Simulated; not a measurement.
# NiS2 (Pa-3): magnetic orders compared, part 3 of 3

Which of a few magnetic orders of NiS2 (Pa-3) is lowest at one geometry?

DFT r²SCAN, scalar-relativistic, plane waves, PAW.

### 6 Seeking zero pressure in the chosen order

input.yaml reads:

```yaml
crystal:
  lattice:
    - [5.7011708673, 0.0, 0.0]
    - [0.0, 5.7011708673, 0.0]
    - [0.0, 0.0, 5.7011708673]
  atoms:
    - { symbol: Ni, position: [0.0, 0.0, 0.0], spin: 1.45 }
    - { symbol: Ni, position: [0.5, 0.0, 0.5], spin: 1.45 }
    - { symbol: Ni, position: [0.5, 0.5, 0.0], spin: -1.45 }
    - { symbol: Ni, position: [0.0, 0.5, 0.5], spin: -1.45 }
    - { symbol: S, position: [0.3948120593, 0.3948120593, 0.3948120593] }
    - { symbol: S, position: [0.1051879407, 0.6051879407, 0.8948120593] }
    - { symbol: S, position: [0.8948120593, 0.1051879407, 0.6051879407] }
    - { symbol: S, position: [0.6051879407, 0.8948120593, 0.1051879407] }
    - { symbol: S, position: [0.6051879407, 0.6051879407, 0.6051879407] }
    - { symbol: S, position: [0.8948120593, 0.3948120593, 0.1051879407] }
    - { symbol: S, position: [0.1051879407, 0.8948120593, 0.3948120593] }
    - { symbol: S, position: [0.3948120593, 0.1051879407, 0.8948120593] }
basis:
  ecutwfc: 500
  ecutrho_ratio: 4
kpoints:
  mp_grid: { grid: [4, 4, 4] }
hamiltonian:
  xc: r2scan
scf:
  occupations: { method: gaussian, width: 0.05 }
output:
  forces: true
  stress: true
  eigenvalues: true
  populations: true
magnetization:
  spin_polarized: true
relax:
  f_tol: 0.01
  max_steps: 30
  cell: { stress_tol: 0.05 }
checkpoint:
  read: start.run
  write: ck
  compress: false
  write_wavefunctions: false
  write_every: 100000
```

start.run is the folder with the converged state of an earlier run on this cell.

Command:

```console
$ dft run input.yaml --threads 8 --pin off --max-ram 22528MiB --backend cpu --events-out ev --progress --plain --runs-dir out
```

The program printed:

```text
Warning: checkpoint.read: spin seed differs: saved 47c61e040fbf…, current 0f7a9e71d7af…; the loaded state replaces the seed-built initial guess (but the starting_ns of a DFT+U solve that opens without the state's occupation matrices), so the run may converge into the producing seed's basin, or, where the symmetry group that follows from this deck's starting moments and starting_ns does not hold the saved magnetisation, lose that magnetisation at its first build. Where atoms have moved since the state was saved, this difference can also decide whether moments are moved with them. A self-consistent run of this deck without the state starts from its starting moments and, under a DFT+U term, its starting_ns
Warning: RAYON_NUM_THREADS=8 ignored (pool sized by the plan → 8); use --threads N
Engine: dft, aarch64-unknown-linux-gnu
Pseudopotentials: kind: paw
Pseudopotential: Ni, paw, valence charge 18, recommended cutoff 500 eV (meta_gga), Ni.paw
Pseudopotential: S, paw, valence charge 6, recommended cutoff 500 eV (meta_gga), S.paw
Functional definition: r2SCAN
  parameter k0 = 0.174
  parameter k1 = 0.065
  parameter a1 = 4.9479
  exchange = r2scan_x(k0 = k0, k1 = k1, a1 = a1)
  correlation = r2scan_c
Crystal: 12 atoms, lattice volume = 185.307 Å³
Basis set: ecut = 500 eV, 4729 PW (Γ), exchange–correlation on 180×180×180 points (64 copies of the dense FFT grid, shifted against one another)
Bands: 76, of which v1, the nominal top of the filled ones, is band 60 counted from 1 (59 counted from 0)
Symmetry: 4 space group operations
Space group: P21/c (ITA 14), of the structure as read, at distance tolerance 5.7e-5 Å
Magnetic group: BNS 61.436 (UNI 534), of the structure as read, at distance tolerance 5.7e-5 Å
k-points: 30 of 64
Non-local potential: Ni, projectors of the file, l = 0: 3, l = 1: 2, l = 2: 3, l = 3: 1
Non-local potential: S, projectors of the file, l = 0: 2, l = 1: 2, l = 2: 2
PAW form: soft (Blöchl's): semilocal exchange-correlation on the pseudo side does not see the compensation charge
PAW frozen core: Ni, regenerated for the run's functional (the file was generated under x = pbe(κ = 0.804, μ = 0.2195149727645171), c = pbe(β = 0.06672455060314922))
PAW frozen core: S, regenerated for the run's functional (the file was generated under x = pbe(κ = 0.804, μ = 0.2195149727645171), c = pbe(β = 0.06672455060314922))
PAW one-centre angular grid: Ni, 590 points (default); XC on 160 Gauss nodes
PAW one-centre angular grid: S, 302 points (default); XC on 160 Gauss nodes
Initial density: read from a saved state, or passed on in memory by an earlier SCF of this step, an earlier step, the calling program or the single point that the run made first
Stability of the state it starts from, as read at its close in the collinear treatment: not read, because the mixer in use, unlike msr1, does not test its closes by its own steps (another_mixer); its run was given moments
Starting moments: Σ|m| = 5.8 μB on 4 of 12 sites; this step starts from the density that it was given
Initial wavefunctions: pseudopotential atomic-orbital guess
Functional: x = r2scan, c = r2scan; τ floored in thin density (d = 2e-4 eV/Å³)
iter 1 solved again at ethr=3.36e-7 eV; its pass at ethr=3.10e-3 eV (dr2=4.03e-4 eV) is discarded
SCF iter   1: F=—  HF=-30632.775958 eV  |F-HF|=—  |Δ(HF+E_count)|=         —  Δρ=2.07e-6 (↑2.06e-6 ↓2.07e-6)  dr2=8.06e-9  dr2_τ=1.82e-10  dr2_m=3.08e-9  M=0.000 μB ∫|m|=6.684 μB  β_m=0.30  ethr=3.36e-7  ⟨swp⟩=3.1  Hψ=32106  notcnv=0
eigensolver tolerance schedule: the retry pair's looser diagonalisation over-reported the residual by 50019.48 of it (diagonalisation noise at an unbounded share of the residual, at the tolerance the schedule requests for it); recorded, not acted on — ethr = c·dr2/N_el stays at c = 1.0e-1
preconditioner: auto → Resta (q_TF=auto, 2.538 Å⁻¹)  ε∞=8.0  [insulator: Δε(μ)=0.049 eV  Ē_g=9.670 eV  σ=0.050 eV  W_gap=0.51  n_scr=56 (ndim 8)  ℏωp=25.6 eV  f_vac=0.000  D(μ)=1.30/eV (n_scr^D=6)  ε∞_Penn≈8.0]
spin=Collinear: Resta preconditioning applied to the charge; magnetization (m = ρ↑ − ρ↓) channel mixes plain (no charge-response kernel on spin).
SCF iter   2: F=—  HF=-30632.775887 eV  |F-HF|=—  |Δ(HF+E_count)|=   7.08e-5  Δρ=1.93e-6 (↑1.93e-6 ↓1.88e-6)  dr2=4.49e-9  dr2_τ=9.24e-11  dr2_m=3.85e-9  M=-0.000 μB ∫|m|=6.684 μB  β_m=0.30  ethr=6.72e-12  ⟨swp⟩=7.8  Hψ=19448  notcnv=0  κ⁻¹=1.0e0(r=1)
SCF iter   3: F=-30632.775887 eV  HF=-30632.775887 eV  |F-HF|=6.97e-9  |Δ(HF+E_count)|=   3.33e-9  Δρ=1.60e-6 (↑1.60e-6 ↓1.60e-6)  dr2=2.58e-9  dr2_τ=4.96e-11  dr2_m=2.96e-9  M=-0.000 μB ∫|m|=6.684 μB  ethr=3.74e-12  ⟨swp⟩=1.6  Hψ=11410  notcnv=0
SCF 1 converged in 3 iterations: F = -30632.775887 eV  dr2 = 2.58e-9
relax step   1: F+E_penalty+E_count = -30632.77588708 eV  Δ(F+E_penalty+E_count) = +0.000e0 eV  max|allowed force component| = 8.580e-2 eV/Å  Δτ_max = 0.0000 Å  P = -0.440 GPa  Ω = 185.307 Å³  (3 SCF iters, dr2 threshold 1.00e-7 eV, accepted)
[... from here on, the SCF cycles and remarks between the steps are left out ...]
relax step   2: F+E_penalty+E_count = -30632.77882507 eV  Δ(F+E_penalty+E_count) = -2.938e-3 eV  max|allowed force component| = 3.167e-2 eV/Å  Δτ_max = 0.0131 Å  P = -0.180 GPa  Ω = 184.716 Å³  energy of the carried Pulay correction = +3.029e-4 eV  (6 SCF iters, dr2 threshold 1.20e-6 eV, accepted)
relax step   3: F+E_penalty+E_count = -30632.78182973 eV  Δ(F+E_penalty+E_count) = -3.005e-3 eV  max|allowed force component| = 1.223e-2 eV/Å  Δτ_max = 0.0049 Å  P = -0.027 GPa  Ω = 184.399 Å³  energy of the carried Pulay correction = +4.656e-4 eV  (6 SCF iters, dr2 threshold 1.20e-6 eV, accepted)
relax step   4: F+E_penalty+E_count = -30632.78197914 eV  Δ(F+E_penalty+E_count) = -1.494e-4 eV  max|allowed force component| = 6.589e-3 eV/Å  Δτ_max = 0.0005 Å  P = +0.010 GPa  Ω = 184.305 Å³  energy of the carried Pulay correction = +5.140e-4 eV  (6 SCF iters, dr2 threshold 3.48e-8 eV, accepted)
relax step   5: F+E_penalty+E_count = -30632.78200338 eV  Δ(F+E_penalty+E_count) = -2.424e-5 eV  max|allowed force component| = 9.134e-4 eV/Å  Δτ_max = 0.0006 Å  P = +0.001 GPa  Ω = 184.311 Å³  energy of the carried Pulay correction = +5.107e-4 eV  (9 SCF iters, accepted)
relax step   6: F+E_penalty+E_count = -30632.78200251 eV  Δ(F+E_penalty+E_count) = +8.683e-7 eV  max|allowed force component| = 1.062e-4 eV/Å  Δτ_max = 0.0001 Å  P = +0.000 GPa  Ω = 184.314 Å³  energy of the carried Pulay correction = +5.094e-4 eV  (6 SCF iters, accepted)
relax step   7: F+E_penalty+E_count = -30632.78165813 eV  Δ(F+E_penalty+E_count) = +3.444e-4 eV  max|allowed force component| = 1.102e-4 eV/Å  Δτ_max = 0.0000 Å  P = -0.001 GPa  Ω = 184.314 Å³  stress off target by 1.85e-3 GPa  SCF on the basis re-selected at this cell (its energy is not comparable with the rows above)  (8 SCF iters)
basis re-selected at this cell: Δ(F+E_penalty+E_count) = +3.444e-4 eV, ΔP = -0.002 GPa vs the last step (what re-selecting the basis moved, of the pressure what is left beyond the Pulay correction that the steps carried, after the strain that the cell walked since its last selection, with what the two solves' SCF thresholds leave and, on support functions, any second-order correction that the steps lacked; it is no measure of the basis error at this ecutwfc). This SCF's stress stands 1.85e-3 GPa from its target on what of the cell is left free (relax.cell.stress_tol is 5.00e-2 GPa) and its largest allowed force component is 1.10e-4 eV/Å (relax.f_tol is 1.00e-2 eV/Å): within both
SCF converged after 8 iterations
Stability not checked: this state was not tested for a lower state beside it, because the mixer in use, unlike msr1, does not test its closes by its own steps (another_mixer; see scf.mixing.algorithm and scf.lower_state_search)
Magnetization: -0.0000 μB (60.0000 up, 60.0000 down)
Absolute magnetization: 6.6700 μB (∫|ρ↑−ρ↓|, with the PAW one-centre terms)
Spin contamination: 3.5166 ħ² per cell (⟨S²⟩ above its minimum at these occupations)
Per-site moments (μB) at R_I (Å): [(1.3129928137978475, 0.9882849309964863), (1.3129928137978477, 0.988284930996487), (-1.3129928695393829, 0.9882849659329429), (-1.3129928695393844, 0.9882849659329428), (-0.05607352687766771, 0.8574681651559846), (-0.05607352687766777, 0.8574681651559839), (0.05607354070862218, 0.8574681697350632), (0.05607354070862191, 0.8574681697350636), (-0.05607352687766767, 0.8574681651559846), (-0.05607352687766784, 0.8574681651559839), (0.05607354070862188, 0.8574681697350632), (0.05607354070862192, 0.8574681697350636)]
Free energy (F): -30632.781658 eV
Harris-Foulkes:  -30632.781658 eV  (|F-HF|=3.64e-11)
Internal energy: -30632.780368 eV  (E = F + TS)
E sigma→0 (E₀):  -30632.781013 eV
Entropy (-TS):   -0.001290 eV (-0.107 meV/atom)
Fermi energy:    11.158739 eV
--- Per-component energies (eV) ---
  E_band       = -1693.899080
  E_kinetic    = 1970.902442
  E_local      = -19848.351162  (includes V_loc(G=0)·N_el)
  E_nonlocal   = 2803.963317
  E_hartree    = 8410.229166
  E_xc         = -1044.869387
  E_vxc        = -1215.045855  (∫ρ·V_xc dr)
  E_paw        = -11461.143457  (= ΣΔE_a)
  E_vpaw       = -2293.305352  (= ΣTr[D̂ρ^β])
  E_aug_tail   = 0.000977  (compensation charges beyond the density's cutoff)
  E_vtau       = 67.478465  (kinetic-family band-sum trace: ∫τ·v_τ [+ j·A + Jᵃ·Aᵃ] dr)
  E_ewald      = -11461.433855
  E_core_change = -2.078408  (= ΣΔE_core)
  E_smearing   = -0.001290  (= −TS)
  E_closure    = -0.000000  (closes the sum)
  Σ components = -30632.781658   (vs F -30632.781658, Δ=0.00e0)
--- Forces (eV/Å), atoms counted from 1 ---
  atom   1  Ni     0.00000000     0.00000000    -0.00000000
  atom   2  Ni     0.00000000     0.00000000     0.00000000
  atom   3  Ni     0.00000000     0.00000000    -0.00000000
  atom   4  Ni     0.00000000     0.00000000     0.00000000
  atom   5  S      0.00011023     0.00006955     0.00009517
  atom   6  S     -0.00011023    -0.00006955     0.00009517
  atom   7  S      0.00011024    -0.00006993    -0.00009608
  atom   8  S     -0.00011024     0.00006993    -0.00009608
  atom   9  S     -0.00011023    -0.00006955    -0.00009517
  atom  10  S      0.00011023     0.00006955    -0.00009517
  atom  11  S     -0.00011024     0.00006993     0.00009608
  atom  12  S      0.00011024    -0.00006993     0.00009608
  max |Σ_I F_I| component: 2.71e-20 eV/Å
--- Stress (GPa, compression-positive) ---
       -0.001441      -0.000007       0.000000
       -0.000007      -0.001010       0.000000
        0.000000       0.000000      -0.001851
  P = ⅓ Tr σ = -0.0014 GPa (-0.014 kbar)
--- Band table (eV; the first three rows and the last of 60) ---
  k-point 0 ↑: bands = ["-98.2648", "-98.2647", "-95.9213", "-95.9213", "-57.2202", "-57.2202", "-57.1834", "-57.1833", "-57.0802", "-57.0802", "-54.9294", "-54.9294", "-54.9071", "-54.9069", "-54.8817", "-54.8816", "-6.9515", "-5.5829", "-5.5123", "-5.4548", "-2.1290", "-2.0710", "-1.9950", "-1.1093", "3.8242", "3.8994", "3.9871", "4.3343", "4.3344", "4.3871", "4.4298", "5.1382", "5.1773", "5.2138", "5.2255", "5.2458", "5.4714", "5.7484", "6.0501", "6.2661", "6.8611", "6.8985", "6.9718", "6.9806", "7.1540", "7.3756", "7.5180", "7.7522", "7.8295", "7.8653", "7.9874", "8.1277", "8.2835", "8.4285", "8.5038", "8.5311", "9.0726", "9.6436", "10.0770", "11.1272", "11.8245", "11.9802", "12.1547", "12.6098", "12.8214", "13.6991", "13.7511", "13.7891", "16.1258", "16.9781", "17.0567", "17.0993", "17.5813", "17.7188", "17.7687", "18.3459"]
[... 3 lines left out ...]
--- Relaxed structure (6 steps of the walk, 6 accepted, 1 SCFs on fresh bases) ---
  F+E_penalty+E_count = -30632.78165813 eV   max|allowed force component| = 1.102e-4 eV/Å   (the final SCF, on the basis selected at the relaxed cell)
  cell:  # Å, volume = 184.3137 Å³
    - [5.689449042455834, 2.819550388666809e-7, 0.0]
    - [2.819550388666809e-7, 5.701487800369582, 0.0]
    - [0.0, 0.0, 5.681974173348156]
  atoms:
    - { symbol: Ni, position: [4.8038199986206275e-21, -4.484155085839415e-44, -1.5847653603696913e-21] }
    - { symbol: Ni, position: [0.5000000000000001, -6.617444900424222e-24, 0.5000000000000001] }
    - { symbol: Ni, position: [0.5, 0.5000000000000001, -1.5847653603696913e-21] }
    - { symbol: Ni, position: [4.800956275257773e-21, 0.5000000000000001, 0.5000000000000001] }
    - { symbol: S, position: [0.3947107175165877, 0.39334777726044545, 0.39563381213377097] }
    - { symbol: S, position: [0.10528928248341234, 0.6066522227395549, 0.8956338121337711] }
    - { symbol: S, position: [0.8947107125615762, 0.10665223141555974, 0.6043661970467437] }
    - { symbol: S, position: [0.6052892874384244, 0.8933477685844405, 0.10436619704674352] }
    - { symbol: S, position: [0.6052892824834125, 0.6066522227395548, 0.6043661878662293] }
    - { symbol: S, position: [0.8947107175165878, 0.39334777726044545, 0.10436618786622912] }
    - { symbol: S, position: [0.10528928743842406, 0.8933477685844405, 0.3956338029532567] }
    - { symbol: S, position: [0.3947107125615759, 0.10665223141555974, 0.8956338029532567] }
--- Löwdin populations: 12 sites ---
  site symbol       q [e]    m [muB]
     0     Ni     17.1839     1.2401
     1     Ni     17.1839     1.2401
     2     Ni     17.1839    -1.2401
     3     Ni     17.1839    -1.2401
     4      S      6.2705    -0.1068
     5      S      6.2705    -0.1068
     6      S      6.2705     0.1068
     7      S      6.2705     0.1068
     8      S      6.2705    -0.1068
     9      S      6.2705    -0.1068
    10      S      6.2705     0.1068
    11      S      6.2705     0.1068
  spilling = 0.009170 (of n_electrons = 120.000000)
```

Wall time 2.2 min (8 threads of Arm Neoverse V1, shared host); peak memory 2 GiB.

Relaxation path:

| step | energy from step 1 (meV/atom) | largest force component (eV/Å) | pressure (GPa) | volume (Å³/atom) |
| --- | --- | --- | --- | --- |
| 1 | 0.0 | 0.086 | -0.44 | 15.442 |
| 2 | -0.2 | 0.032 | -0.18 | 15.393 |
| 3 | -0.5 | 0.012 | -0.03 | 15.367 |
| 4 | -0.5 | 0.007 | 0.01 | 15.359 |
| 5 | -0.5 | 0.001 | 0.00 | 15.359 |
| 6 | -0.5 | 0.000 | 0.00 | 15.359 |
| 7 | -0.5 | 0.000 | 0.00 | 15.359 |

Step 1 is the start. Step 7 repeats the geometry before it on a plane-wave basis chosen anew for the final cell, which leaves the energy as it was.

Read off: volume 15.359 Å³/atom, pressure 0.00 GPa, mesh gap 0.07 eV, moments in the atoms' spheres Ni 1.31, -1.31; S -0.06, 0.06 μB.

### 7 Outcome

What follows sums up all 3 parts.

| quantity | value |
| --- | --- |
| orders tried | 4 |
| lowest | antiferromagnetic, in the cell as typed |
| largest moment there | 1.32 μB |
| next above it | ferrimagnetic, in the cell as typed, 7.0 meV/atom |
| volume in the chosen order | 15.36 Å³/atom at 0.00 GPa |

**Reading.** Of the orders that kept their pattern, the lowest is: antiferromagnetic, in the cell as typed. The next lies 7.0 meV/atom higher. Under stress at this geometry, and so lower once relaxed: no spin polarisation (-5.4 GPa). Only these orders were tried, at zero temperature; the one found in experiment may not be among them.
